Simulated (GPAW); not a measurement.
# Al3Pt2 (P-3m1) in GPAW: settings compared

The runs below take Al3Pt2 through relaxation of cell and atoms, with PBEsol, PBEsol+D3.

All numbers are computed with GPAW 26.7.0; they aren't measurements. Logs are shortened: lines on timing, memory, paths and dates and some standing lists are left out, and cuts for length are marked. The log counts tension as positive stress, the text compression.

## (1) The crystal as given

Symmetry: P-3m1, No. 164, trigonal system. Conventional cell: a = 4.207 Å, b = 4.207 Å, c = 5.189 Å, α = 90.00°, β = 90.00°, γ = 120.00°. Pt (site symmetry 3m) has 8 Al at 2.49 to 2.69 Å as nearest neighbours. Around Al (site symmetry 3m) lie 5 Pt at 2.49 to 2.69 Å and 3 Al at 2.87 Å. Around Al (site symmetry -3m) lie 6 Pt at 2.58 Å.

The cell comes from a database or a generator and needn't be the stable form of this composition.

## (2) Relaxation of cell and atoms, PBEsol

Input file run.py:

```python
from ase import Atoms
from ase.filters import FrechetCellFilter
from ase.io import write
from ase.optimize import BFGS
from gpaw import GPAW, PW, setup_paths

setup_paths.insert(0, '.')

atoms = Atoms(['Pt', 'Pt', 'Al', 'Al', 'Al'],
              cell=[[4.2071400339, 0.0, 0.0],
                    [-2.103570017, 3.6434901467, 0.0],
                    [0.0, 0.0, 5.18896172]],
              scaled_positions=[[0.6666666667, 0.3333333333, 0.8338745],
                                [0.3333333333, 0.6666666667, 0.1661255],
                                [0.6666666667, 0.3333333333, 0.35316977],
                                [0.3333333333, 0.6666666667, 0.64683023],
                                [0.0, 0.0, 0.0]],
              pbc=True)

calc = GPAW(mode=PW(600),
            xc='PBEsol',
            kpts={'size': (5, 5, 4), 'gamma': True},
            occupations={'name': 'fermi-dirac', 'width': 0.05},
            nbands=38,
            convergence={'density': 1e-05, 'forces': 0.0001},
            maxiter=150,
            txt='gpaw.txt')
atoms.calc = calc
opt = BFGS(FrechetCellFilter(atoms), trajectory='relax.traj', logfile='-')
done = opt.run(fmax=0.02, steps=60)
calc.write('gs.gpw')
write('result.traj', atoms)
print('Converged:', done)
print('Cell:', atoms.cell.cellpar().round(4))
print('Volume:', round(atoms.get_volume(), 4))
print(atoms.get_scaled_positions().round(5))
```

Potentials or basis: PAW data sets generated in the run's folder for this functional, pw.

Started as:

```console
$ gpaw-setup -f PBEsol Al Pt
$ OMP_NUM_THREADS=1 python run.py
```

gpaw.txt:

```text
__  _  _
 | _ |_)|_||  |
 |__||  | ||/\| - 26.7.0

Input parameters:
  mode=PW(ecut=600.0),
  convergence={'density': 1e-05, 'forces': 0.0001},
  kpts=MonkhorstPack(size=(5, 5, 4), gamma=True),
  maxiter=150,
  nbands=38,
  occupations=Occupations(name='fermi-dirac', width=0.05),
  xc=XC(name='PBEsol')

Diagonalizing LCAO Hamiltonian
Converting LCAO to pw mode

             Pt
         Al

             Al
         Pt

       Al

Atoms  # Å, Bohr magnetons
|   | symbol |         x |        y |        z |    initial magnetic moments |
|---|--------|-----------|----------|----------|-----------------------------|
| 0 |     Pt |  2.103570 | 1.214497 | 4.326943 | ( 0.0000,  0.0000,  0.0000) |
| 1 |     Pt | -0.000000 | 2.428993 | 0.862019 | ( 0.0000,  0.0000,  0.0000) |
| 2 |     Al |  2.103570 | 1.214497 | 1.832584 | ( 0.0000,  0.0000,  0.0000) |
| 3 |     Al | -0.000000 | 2.428993 | 3.356377 | ( 0.0000,  0.0000,  0.0000) |
| 4 |     Al |  0.000000 | 0.000000 | 0.000000 | ( 0.0000,  0.0000,  0.0000) |

Unit cell  # Å
| periodic |         x |        y |        z |  lengths |     angles |
|----------|-----------|----------|----------|----------|------------|
|      yes |  4.207140 | 0.000000 | 0.000000 | 4.207140 |  90.000000 |
|      yes | -2.103570 | 3.643490 | 0.000000 | 4.207140 |  90.000000 |
|      yes |  0.000000 | 0.000000 | 5.188962 | 5.188962 | 120.000000 |

Number of symmetries: 12
Symmetry operations  # r_c * U_cc + t_c -> r_c
|    | kind |            matrix            |
|----|------|------------------------------|
|  0 |  σ   |  1, 1, 0,  0,-1, 0,  0, 0, 1 |
|  1 |  S6  |  1, 1, 0, -1, 0, 0,  0, 0,-1 |
|  2 |  E   |  1, 0, 0,  0, 1, 0,  0, 0, 1 |
|  3 |  C2  |  1, 0, 0, -1,-1, 0,  0, 0,-1 |
|  4 |  C2  |  0, 1, 0,  1, 0, 0,  0, 0,-1 |
|  5 |  C3  |  0, 1, 0, -1,-1, 0,  0, 0, 1 |
|  6 |  S6  |  0,-1, 0,  1, 1, 0,  0, 0,-1 |
|  7 |  σ   |  0,-1, 0, -1, 0, 0,  0, 0, 1 |
|  8 |  σ   | -1, 0, 0,  1, 1, 0,  0, 0, 1 |
|  9 |  i   | -1, 0, 0,  0,-1, 0,  0, 0,-1 |
| 10 |  C3  | -1,-1, 0,  1, 0, 0,  0, 0, 1 |
| 11 |  C2  | -1,-1, 0,  0, 1, 0,  0, 0,-1 |

BZ-sampling:
  Number of BZ points: 100
  Number of IBZ points: 17

  Monkhorst-Pack size: [5, 5, 4]
  Monkhorst-Pack shift: [0.0, 0.0, 0.125]

K-points  # in reciprocal-cell coordinates
|     |                                coordinates |     weight |
|-----|--------------------------------------------|------------|
|   0 | (  0.00000000,   0.00000000,   0.00000000) | 0.01000000 |
|   1 | (  0.00000000,   0.00000000,   0.25000000) | 0.02000000 |
|   2 | (  0.00000000,   0.00000000,   0.50000000) | 0.01000000 |
|   3 | (  0.20000000,   0.00000000,  -0.25000000) | 0.06000000 |
|   4 | (  0.20000000,   0.00000000,   0.00000000) | 0.06000000 |
|   5 | (  0.20000000,   0.00000000,   0.25000000) | 0.06000000 |
|   6 | (  0.20000000,   0.00000000,   0.50000000) | 0.06000000 |
|   7 | (  0.40000000,  -0.20000000,   0.00000000) | 0.06000000 |
|   8 | (  0.40000000,  -0.20000000,   0.25000000) | 0.12000000 |
|   9 | (  0.40000000,  -0.20000000,   0.50000000) | 0.06000000 |
| ... |                                            |            |
|  16 | (  0.40000000,   0.40000000,   0.50000000) | 0.06000000 |

Plane wave coefficients: 2703
Cutoff: 600.0 eV
[... 141 lines left out ...]
Fermi level: 9.040
Eigenvalues  # (at kpt = [0.000, 0.000, 0.000])
| band index |      eig [eV] | occ [0-2] |
|------------|---------------|-----------|
|          0 |       -44.504 |     2.000 |
|        ... |               |           |
|         11 |         3.794 |     2.000 |
|         12 |         3.794 |     2.000 |
|         13 |         4.962 |     2.000 |
|         14 |         4.962 |     2.000 |
|         15 |         6.139 |     2.000 |
|         16 |         6.139 |     2.000 |
[... 8 lines left out ...]
|         25 |        14.519 |     0.000 |
|         26 |        14.519 |     0.000 |
|        ... |               |           |
|         37 |        22.839 |     0.000 |

No gap
No difference between direct/indirect transitions

Stress tensor  # eV/Ang^3
|         x |         y |        z |
|-----------|-----------|----------|
| -0.005053 | -0.000000 | 0.000000 |
| -0.000000 | -0.005053 | 0.000000 |
|  0.000000 |  0.000000 | 0.004600 |

Forces  # eV/Ang
|        x |        y |        z |
|----------|----------|----------|
| -0.00000 | -0.00000 |  0.19539 |  # Pt   0
|  0.00000 |  0.00000 | -0.19539 |  # Pt   1
|  0.00000 |  0.00000 | -0.06481 |  # Al   2
| -0.00000 | -0.00000 |  0.06481 |  # Al   3
| -0.00000 |  0.00000 |  0.00000 |  # Al   4

Interpolating wave functions to new cell

             Pt
         Al

             Al
         Pt

       Al

Atoms  # Å, Bohr magnetons
|   | symbol |         x |         y |        z |    initial magnetic moments |
|---|--------|-----------|-----------|----------|-----------------------------|
| 0 |     Pt |  2.104053 |  1.214776 | 4.328829 | ( 0.0000,  0.0000,  0.0000) |
| 1 |     Pt | -0.000000 |  2.429551 | 0.859048 | ( 0.0000,  0.0000,  0.0000) |
| 2 |     Al |  2.104053 |  1.214776 | 1.831276 | ( 0.0000,  0.0000,  0.0000) |
| 3 |     Al | -0.000000 |  2.429551 | 3.356601 | ( 0.0000,  0.0000,  0.0000) |
| 4 |     Al | -0.000000 | -0.000000 | 0.000000 | ( 0.0000,  0.0000,  0.0000) |

Unit cell  # Å
| periodic |         x |        y |        z |  lengths |     angles |
|----------|-----------|----------|----------|----------|------------|
|      yes |  4.208106 | 0.000000 | 0.000000 | 4.208106 |  90.000000 |
|      yes | -2.104053 | 3.644327 | 0.000000 | 4.208106 |  90.000000 |
|      yes |  0.000000 | 0.000000 | 5.187877 | 5.187877 | 120.000000 |

Number of symmetries: 12
Symmetry operations  # r_c * U_cc + t_c -> r_c
|    | kind |            matrix            |
|----|------|------------------------------|
|  0 |  σ   |  1, 1, 0,  0,-1, 0,  0, 0, 1 |
|  1 |  S6  |  1, 1, 0, -1, 0, 0,  0, 0,-1 |
|  2 |  E   |  1, 0, 0,  0, 1, 0,  0, 0, 1 |
|  3 |  C2  |  1, 0, 0, -1,-1, 0,  0, 0,-1 |
|  4 |  C2  |  0, 1, 0,  1, 0, 0,  0, 0,-1 |
|  5 |  C3  |  0, 1, 0, -1,-1, 0,  0, 0, 1 |
|  6 |  S6  |  0,-1, 0,  1, 1, 0,  0, 0,-1 |
|  7 |  σ   |  0,-1, 0, -1, 0, 0,  0, 0, 1 |
|  8 |  σ   | -1, 0, 0,  1, 1, 0,  0, 0, 1 |
|  9 |  i   | -1, 0, 0,  0,-1, 0,  0, 0,-1 |
| 10 |  C3  | -1,-1, 0,  1, 0, 0,  0, 0, 1 |
| 11 |  C2  | -1,-1, 0,  0, 1, 0,  0, 0,-1 |

BZ-sampling:
  Number of BZ points: 100
  Number of IBZ points: 17

  Monkhorst-Pack size: [5, 5, 4]
  Monkhorst-Pack shift: [0.0, 0.0, 0.125]

K-points  # in reciprocal-cell coordinates
|     |                                coordinates |     weight |
|-----|--------------------------------------------|------------|
|   0 | (  0.00000000,   0.00000000,   0.00000000) | 0.01000000 |
|   1 | (  0.00000000,   0.00000000,   0.25000000) | 0.02000000 |
|   2 | (  0.00000000,   0.00000000,   0.50000000) | 0.01000000 |
|   3 | (  0.20000000,   0.00000000,  -0.25000000) | 0.06000000 |
|   4 | (  0.20000000,   0.00000000,   0.00000000) | 0.06000000 |
|   5 | (  0.20000000,   0.00000000,   0.25000000) | 0.06000000 |
|   6 | (  0.20000000,   0.00000000,   0.50000000) | 0.06000000 |
|   7 | (  0.40000000,  -0.20000000,   0.00000000) | 0.06000000 |
|   8 | (  0.40000000,  -0.20000000,   0.25000000) | 0.12000000 |
|   9 | (  0.40000000,  -0.20000000,   0.50000000) | 0.06000000 |
| ... |                                            |            |
|  16 | (  0.40000000,   0.40000000,   0.50000000) | 0.06000000 |

Plane wave coefficients: 2703
Cutoff: 600.0 eV
[... 1143 lines left out ...]
Fermi level: 8.980
Eigenvalues  # (at kpt = [0.000, 0.000, 0.000])
| band index |      eig [eV] | occ [0-2] |
|------------|---------------|-----------|
|          0 |       -44.535 |     2.000 |
|        ... |               |           |
|         11 |         3.735 |     2.000 |
|         12 |         3.735 |     2.000 |
|         13 |         5.003 |     2.000 |
|         14 |         5.003 |     2.000 |
|         15 |         6.122 |     2.000 |
|         16 |         6.122 |     2.000 |
[... 8 lines left out ...]
|         25 |        14.448 |     0.000 |
|         26 |        14.448 |     0.000 |
|        ... |               |           |
|         37 |        22.890 |     0.000 |

No gap
No difference between direct/indirect transitions

Stress tensor  # eV/Ang^3
|         x |        y |         z |
|-----------|----------|-----------|
|  0.000517 | 0.000000 | -0.000000 |
|  0.000000 | 0.000517 |  0.000000 |
| -0.000000 | 0.000000 |  0.001309 |

Forces  # eV/Ang
|        x |        y |        z |
|----------|----------|----------|
|  0.00000 | -0.00000 | -0.01685 |  # Pt   0
|  0.00000 |  0.00000 |  0.01685 |  # Pt   1
| -0.00000 | -0.00000 | -0.01449 |  # Al   2
|  0.00000 |  0.00000 |  0.01449 |  # Al   3
| -0.00000 |  0.00000 |  0.00000 |  # Al   4

Interpolating wave functions to new cell

             Pt
         Al

             Al
         Pt

       Al

Atoms  # Å, Bohr magnetons
|   | symbol |         x |        y |         z |    initial magnetic moments |
|---|--------|-----------|----------|-----------|-----------------------------|
| 0 |     Pt |  2.113271 | 1.220098 |  4.316903 | ( 0.0000,  0.0000,  0.0000) |
| 1 |     Pt | -0.000000 | 2.440195 |  0.838751 | ( 0.0000,  0.0000,  0.0000) |
| 2 |     Al |  2.113271 | 1.220098 |  1.819591 | ( 0.0000,  0.0000,  0.0000) |
| 3 |     Al | -0.000000 | 2.440195 |  3.336064 | ( 0.0000,  0.0000,  0.0000) |
| 4 |     Al |  0.000000 | 0.000000 | -0.000000 | ( 0.0000,  0.0000,  0.0000) |

Unit cell  # Å
| periodic |         x |         y |         z |  lengths |     angles |
|----------|-----------|-----------|-----------|----------|------------|
|      yes |  4.226542 |  0.000000 |  0.000000 | 4.226542 |  90.000000 |
|      yes | -2.113271 |  3.660293 | -0.000000 | 4.226542 |  90.000000 |
|      yes |  0.000000 | -0.000000 |  5.155655 | 5.155655 | 120.000000 |

Number of symmetries: 12
Symmetry operations  # r_c * U_cc + t_c -> r_c
|    | kind |            matrix            |
|----|------|------------------------------|
|  0 |  σ   |  1, 1, 0,  0,-1, 0,  0, 0, 1 |
|  1 |  S6  |  1, 1, 0, -1, 0, 0,  0, 0,-1 |
|  2 |  E   |  1, 0, 0,  0, 1, 0,  0, 0, 1 |
|  3 |  C2  |  1, 0, 0, -1,-1, 0,  0, 0,-1 |
|  4 |  C2  |  0, 1, 0,  1, 0, 0,  0, 0,-1 |
|  5 |  C3  |  0, 1, 0, -1,-1, 0,  0, 0, 1 |
|  6 |  S6  |  0,-1, 0,  1, 1, 0,  0, 0,-1 |
|  7 |  σ   |  0,-1, 0, -1, 0, 0,  0, 0, 1 |
|  8 |  σ   | -1, 0, 0,  1, 1, 0,  0, 0, 1 |
|  9 |  i   | -1, 0, 0,  0,-1, 0,  0, 0,-1 |
| 10 |  C3  | -1,-1, 0,  1, 0, 0,  0, 0, 1 |
| 11 |  C2  | -1,-1, 0,  0, 1, 0,  0, 0,-1 |
[... 166 lines left out ...]
| band index |      eig [eV] | occ [0-2] |
|------------|---------------|-----------|
|          0 |       -44.533 |     2.000 |
|        ... |               |           |
|         11 |         3.738 |     2.000 |
|         12 |         3.738 |     2.000 |
|         13 |         5.002 |     2.000 |
|         14 |         5.002 |     2.000 |
|         15 |         6.123 |     2.000 |
|         16 |         6.123 |     2.000 |
[... 8 lines left out ...]
|         25 |        14.452 |     0.000 |
|         26 |        14.452 |     0.000 |
|        ... |               |           |
|         37 |        22.902 |     0.000 |

No gap
No difference between direct/indirect transitions

Stress tensor  # eV/Ang^3
|        x |        y |        z |
|----------|----------|----------|
| 0.000431 | 0.000000 | 0.000000 |
| 0.000000 | 0.000431 | 0.000000 |
| 0.000000 | 0.000000 | 0.000851 |

Forces  # eV/Ang
|        x |        y |        z |
|----------|----------|----------|
| -0.00000 |  0.00000 | -0.00180 |  # Pt   0
|  0.00000 | -0.00000 |  0.00180 |  # Pt   1
|  0.00000 |  0.00000 | -0.01780 |  # Al   2
| -0.00000 | -0.00000 |  0.01780 |  # Al   3
|  0.00000 | -0.00000 |  0.00000 |  # Al   4

# Writing to gs.gpw (mode='')
```

It took 2.4 min on 1 thread of AMD EPYC 7R13 (Zen 3), shared host; peak memory 0.26 GiB.

Results:

```yaml
Free_energy: -31.6574 eV
Relaxed_volume: 15.95 Å³/atom
Relaxed_cell: a = 4.227 Å, b = 4.227 Å, c = 5.156 Å, α = 90.00°, β = 90.00°, γ = 120.00°
Space_group_after_relaxing_to_0.05_Å: P-3m1 (No. 164)
Energy_gained_by_relaxing: 1.5 meV/atom
Ionic_steps: 7
Pressure_after_relaxing: -0.1 GPa
Largest_force_after_relaxing: 0.018 eV/Å
Band_gap_on_the_k_mesh: none (metal or under the smearing width)
```

Forces on the atoms (eV/Å):
```
Pt   0.000  0.000 -0.002
Pt   0.000  0.000  0.002
Al   0.000  0.000 -0.018
Al   0.000  0.000  0.018
Al   0.000  0.000  0.000
```

The path:
```tsv
step	energy change (eV)	largest force (eV/Å)	pressure (GPa)	volume (Å³)
1	0.0000	0.1954	0.29	79.54
2	-0.0014	0.1526	0.25	79.56
3	-0.0049	0.0424	0.07	79.66
4	-0.0053	0.0474	0.04	79.68
5	-0.0074	0.0446	-0.14	79.79
6	-0.0075	0.0169	-0.13	79.78
7	-0.0075	0.0178	-0.09	79.76
```

Final structure:
```
CELL_PARAMETERS angstrom
4.22654 0.00000 0.00000
-2.11327 3.66029 0.00000
0.00000 0.00000 5.15565
ATOMIC_POSITIONS crystal
Pt 0.66667 0.33333 0.83731
Pt 0.33333 0.66667 0.16269
Al 0.66667 0.33333 0.35293
Al 0.33333 0.66667 0.64707
Al 0.00000 0.00000 0.00000
```

Levels at points of the mesh, in eV from the Fermi level:
```csv
k point,band 19,band 20,band 21,band 22,band 23,band 24
"(0.00, 0.00, 0.00)",-2.12,1.36,1.36,2.97,3.95,3.95
"(0.00, 0.00, 0.50)",2.06,2.43,2.43,2.94,2.94,3.06
```

Caveat: the real-space grid changes only in steps as the cell moves. Spin-orbit coupling is left out, which matters for the levels of Pt.

## (3) Relaxation of cell and atoms, PBEsol+D3

Changes to run.py since step 2:

```diff
@@ -1,2 +1,3 @@
 from ase import Atoms
+from ase.calculators.mixing import SumCalculator
 from ase.filters import FrechetCellFilter
@@ -4,2 +5,3 @@
 from ase.optimize import BFGS
+from dftd3.ase import DFTD3
 from gpaw import GPAW, PW, setup_paths
@@ -27,3 +29,3 @@
             txt='gpaw.txt')
-atoms.calc = calc
+atoms.calc = SumCalculator([calc, DFTD3(method='pbesol', damping='d3zero')])
 opt = BFGS(FrechetCellFilter(atoms), trajectory='relax.traj', logfile='-')
```

Potentials or basis: PAW data sets generated in the run's folder for this functional, pw.

Started as:

```console
$ gpaw-setup -f PBEsol Al Pt
$ OMP_NUM_THREADS=1 python run.py
```

gpaw.txt:

```text
__  _  _
 | _ |_)|_||  |
 |__||  | ||/\| - 26.7.0

Input parameters:
  mode=PW(ecut=600.0),
  convergence={'density': 1e-05, 'forces': 0.0001},
  kpts=MonkhorstPack(size=(5, 5, 4), gamma=True),
  maxiter=150,
  nbands=38,
  occupations=Occupations(name='fermi-dirac', width=0.05),
  xc=XC(name='PBEsol')

Diagonalizing LCAO Hamiltonian
Converting LCAO to pw mode

             Pt
         Al

             Al
         Pt

       Al

Atoms  # Å, Bohr magnetons
|   | symbol |         x |        y |        z |    initial magnetic moments |
|---|--------|-----------|----------|----------|-----------------------------|
| 0 |     Pt |  2.103570 | 1.214497 | 4.326943 | ( 0.0000,  0.0000,  0.0000) |
| 1 |     Pt | -0.000000 | 2.428993 | 0.862019 | ( 0.0000,  0.0000,  0.0000) |
| 2 |     Al |  2.103570 | 1.214497 | 1.832584 | ( 0.0000,  0.0000,  0.0000) |
| 3 |     Al | -0.000000 | 2.428993 | 3.356377 | ( 0.0000,  0.0000,  0.0000) |
| 4 |     Al |  0.000000 | 0.000000 | 0.000000 | ( 0.0000,  0.0000,  0.0000) |

Unit cell  # Å
| periodic |         x |        y |        z |  lengths |     angles |
|----------|-----------|----------|----------|----------|------------|
|      yes |  4.207140 | 0.000000 | 0.000000 | 4.207140 |  90.000000 |
|      yes | -2.103570 | 3.643490 | 0.000000 | 4.207140 |  90.000000 |
|      yes |  0.000000 | 0.000000 | 5.188962 | 5.188962 | 120.000000 |

Number of symmetries: 12
Symmetry operations  # r_c * U_cc + t_c -> r_c
|    | kind |            matrix            |
|----|------|------------------------------|
|  0 |  σ   |  1, 1, 0,  0,-1, 0,  0, 0, 1 |
|  1 |  S6  |  1, 1, 0, -1, 0, 0,  0, 0,-1 |
|  2 |  E   |  1, 0, 0,  0, 1, 0,  0, 0, 1 |
|  3 |  C2  |  1, 0, 0, -1,-1, 0,  0, 0,-1 |
|  4 |  C2  |  0, 1, 0,  1, 0, 0,  0, 0,-1 |
|  5 |  C3  |  0, 1, 0, -1,-1, 0,  0, 0, 1 |
|  6 |  S6  |  0,-1, 0,  1, 1, 0,  0, 0,-1 |
|  7 |  σ   |  0,-1, 0, -1, 0, 0,  0, 0, 1 |
|  8 |  σ   | -1, 0, 0,  1, 1, 0,  0, 0, 1 |
|  9 |  i   | -1, 0, 0,  0,-1, 0,  0, 0,-1 |
| 10 |  C3  | -1,-1, 0,  1, 0, 0,  0, 0, 1 |
| 11 |  C2  | -1,-1, 0,  0, 1, 0,  0, 0,-1 |
[... 2195 lines left out ...]
Stress tensor  # eV/Ang^3
|         x |         y |         z |
|-----------|-----------|-----------|
| -0.028649 | -0.000000 | -0.000000 |
| -0.000000 | -0.028649 |  0.000000 |
| -0.000000 |  0.000000 | -0.026182 |

Forces  # eV/Ang
|        x |        y |        z |
|----------|----------|----------|
| -0.00000 |  0.00000 |  0.14897 |  # Pt   0
|  0.00000 | -0.00000 | -0.14897 |  # Pt   1
|  0.00000 | -0.00000 | -0.03912 |  # Al   2
| -0.00000 |  0.00000 |  0.03912 |  # Al   3
| -0.00000 |  0.00000 |  0.00000 |  # Al   4

# Writing to gs.gpw (mode='')
```

stdout:

```text
Step          Energy          fmax
BFGS:    0      -33.161867        0.456522
BFGS:    1      -33.167789        0.402295
BFGS:    2      -33.185401        0.047239
BFGS:    3      -33.185518        0.041450
BFGS:    4      -33.185722        0.040168
BFGS:    5      -33.185841        0.026276
BFGS:    6      -33.185926        0.022287
BFGS:    7      -33.185994        0.020373
BFGS:    8      -33.186057        0.012413
Converged: True
Cell: [  4.1822   4.1822   5.1285  90.      90.     120.    ]
Volume: 77.6849
[[0.66667 0.33333 0.83524]
 [0.33333 0.66667 0.16476]
 [0.66667 0.33333 0.35335]
 [0.33333 0.66667 0.64665]
 [0.      0.      0.     ]]
```

Wall time 3 min (1 thread of AMD EPYC 7R13 (Zen 3), shared host); peak memory 0.35 GiB.

Results:

| Quantity | Value |
| --- | --- |
| Free energy | -33.1900 eV |
| Relaxed volume | 15.54 Å³/atom |
| Relaxed cell | a = 4.182 Å, b = 4.182 Å, c = 5.128 Å, α = 90.00°, β = 90.00°, γ = 120.00° |
| Space group after relaxing (to 0.05 Å) | P-3m1 (No. 164) |
| Energy gained by relaxing | 4.8 meV/atom |
| Ionic steps | 9 |
| Pressure after relaxing | 0.1 GPa |
| Largest force after relaxing | 0.013 eV/Å |
| Band gap on the k mesh | none (metal or under the smearing width) |
| Dispersion energy per atom | -0.312 eV |

Forces in eV/Å, atoms in the order of the input:
```
Pt   0.000  0.000 -0.003
Pt   0.000  0.000  0.003
Al   0.000  0.000 -0.013
Al   0.000  0.000  0.013
Al   0.000  0.000  0.000
```

Step by step:
| step | energy change (eV) | largest force (eV/Å) | pressure (GPa) | volume (Å³) |
| --- | --- | --- | --- | --- |
| 1 | 0.0000 | 0.0406 | -3.79 | 79.54 |
| 2 | -0.0059 | 0.0341 | -3.29 | 79.28 |
| 3 | -0.0235 | 0.0477 | 0.15 | 77.65 |
| 4 | -0.0237 | 0.0357 | 0.03 | 77.70 |
| 5 | -0.0239 | 0.0182 | -0.08 | 77.75 |
| 6 | -0.0240 | 0.0236 | -0.05 | 77.74 |
| 7 | -0.0241 | 0.0225 | 0.02 | 77.70 |
| 8 | -0.0241 | 0.0206 | 0.07 | 77.68 |
| 9 | -0.0242 | 0.0126 | 0.07 | 77.68 |

Final structure:
```cif
data_structure
_symmetry_space_group_name_H-M 'P 1'
_symmetry_Int_Tables_number 1
_cell_length_a 4.1822
_cell_length_b 4.1822
_cell_length_c 5.1285
_cell_angle_alpha 90.000
_cell_angle_beta 90.000
_cell_angle_gamma 120.000
_cell_volume 77.68
loop_
_atom_site_label
_atom_site_type_symbol
_atom_site_fract_x
_atom_site_fract_y
_atom_site_fract_z
_atom_site_occupancy
Pt1 Pt 0.66667 0.33333 0.83524 1
Pt2 Pt 0.33333 0.66667 0.16476 1
Al1 Al 0.66667 0.33333 0.35335 1
Al2 Al 0.33333 0.66667 0.64665 1
Al3 Al 0.00000 0.00000 0.00000 1
```

Caveat: the real-space grid changes only in steps as the cell moves; pairwise dispersion overbinds metals, which lowers pressure and volume. Spin-orbit coupling is left out, which matters for the levels of Pt.
